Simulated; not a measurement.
**Ionisation of Co: one atom, several choices of exchange strength α**

Aim: the ionisation energy of Co ([Ar] 3d7 4s2) to Co⁺ ([Ar] 3d8) for each choice of exchange strength α, and which comes nearest the tabulated value.

The numbers are computed with a radial shooting solver on a logarithmic mesh, Libxc functionals (scalar-relativistic Kohn-Sham, spin-polarised, spherical densities, point nucleus; open shells are filled with parallel spins first), except any that are marked as measured or tabulated.

### Step 1. The system

```
element       : cobalt (Z = 27)
charge        : 0
electrons     : 27
configuration : [Ar] 3d7 4s2
ion           : Co⁺, [Ar] 3d8
choices       : α = 0.632; α = 0.665; α = 0.667; α = 0.921; α = 0.931; α = 1.033
```

Outer shells as boxes (Hund's rule):

Co
```
[Ar] core
3d [↑↓][↑↓][↑ ][↑ ][↑ ]
4s [↑↓]
```

Co⁺
```
[Ar] core
3d [↑↓][↑↓][↑↓][↑ ][↑ ]
```

### Step 2. α = 0.632: Co

Input:

```text
Z 27
configuration [Ar] 3d7 4s2
relativity scalar-relativistic
functional xalpha 0.632
spin polarised
nucleus point
c 137.035999084
```

### Step 3. α = 0.632: Co⁺

Input:

```text
Z 27
configuration [Ar] 3d8
relativity scalar-relativistic
functional xalpha 0.632
spin polarised
nucleus point
c 137.035999084
```

### Step 4. α = 0.665: Co

Input:

```text
Z 27
configuration [Ar] 3d7 4s2
relativity scalar-relativistic
functional xalpha 0.665
spin polarised
nucleus point
c 137.035999084
```

### Step 5. α = 0.665: Co⁺

Input:

```text
Z 27
configuration [Ar] 3d8
relativity scalar-relativistic
functional xalpha 0.665
spin polarised
nucleus point
c 137.035999084
```

### Step 6. α = 0.667: Co

Input:

```text
Z 27
configuration [Ar] 3d7 4s2
relativity scalar-relativistic
functional xalpha 0.667
spin polarised
nucleus point
c 137.035999084
```

### Step 7. α = 0.667: Co⁺

Input:

```text
Z 27
configuration [Ar] 3d8
relativity scalar-relativistic
functional xalpha 0.667
spin polarised
nucleus point
c 137.035999084
```

### Step 8. α = 0.921: Co

Input:

```text
Z 27
configuration [Ar] 3d7 4s2
relativity scalar-relativistic
functional xalpha 0.921
spin polarised
nucleus point
c 137.035999084
```

### Step 9. α = 0.921: Co⁺

Input:

```text
Z 27
configuration [Ar] 3d8
relativity scalar-relativistic
functional xalpha 0.921
spin polarised
nucleus point
c 137.035999084
```

### Step 10. α = 0.931: Co

Input:

```text
Z 27
configuration [Ar] 3d7 4s2
relativity scalar-relativistic
functional xalpha 0.931
spin polarised
nucleus point
c 137.035999084
```

### Step 11. α = 0.931: Co⁺

Input:

```text
Z 27
configuration [Ar] 3d8
relativity scalar-relativistic
functional xalpha 0.931
spin polarised
nucleus point
c 137.035999084
```

### Step 12. α = 1.033: Co

Input:

```text
Z 27
configuration [Ar] 3d7 4s2
relativity scalar-relativistic
functional xalpha 1.033
spin polarised
nucleus point
c 137.035999084
```

### Step 13. α = 1.033: Co⁺

Input:

```text
Z 27
configuration [Ar] 3d8
relativity scalar-relativistic
functional xalpha 1.033
spin polarised
nucleus point
c 137.035999084
```

What does the calculation give? Wanted: for each run, exchange strength α; E(Co); Δ-SCF; −ε(HOMO); <r> HOMO; error.

As calculated:

```csv
exchange strength α,E(Co) (hartree),Δ-SCF (eV),−ε(HOMO) (eV),<r> HOMO (bohr),error (eV)
α = 0.632,-1385.71410,7.471,4.145,3.064,-0.41
α = 0.665,-1388.41735,7.452,4.325,3.040,-0.43
α = 0.667,-1388.58136,7.450,4.337,3.038,-0.43
α = 0.921,-1409.57361,7.027,5.846,2.860,-0.85
α = 0.931,-1410.40667,7.000,5.909,2.853,-0.88
α = 1.033,-1418.93228,6.685,6.574,2.787,-1.20
```

**Reading.** The NIST Atomic Spectra Database lists 7.881 eV (measured). The smallest miss is that of α = 0.632 (-0.41 eV), the largest that of α = 1.033 (-1.20 eV). The ionisation energies span 0.79 eV, the total energies of Co 904 eV: most of the change in the total cancels in the difference. α = 2/3 is LDA exchange; there is no correlation term. The central value is not crossed in this range. Open shells are spherical and high-spin; term and fine-structure splittings are not resolved.

**Sources of the measured values.**

NIST Atomic Spectra Database reports: ionisation energy of Co 7.88101 eV.

Run times: 12 timed runs behind this took 0.18 to 0.23 s of wall time each (median 0.21 s), on one thread (processor not recorded).
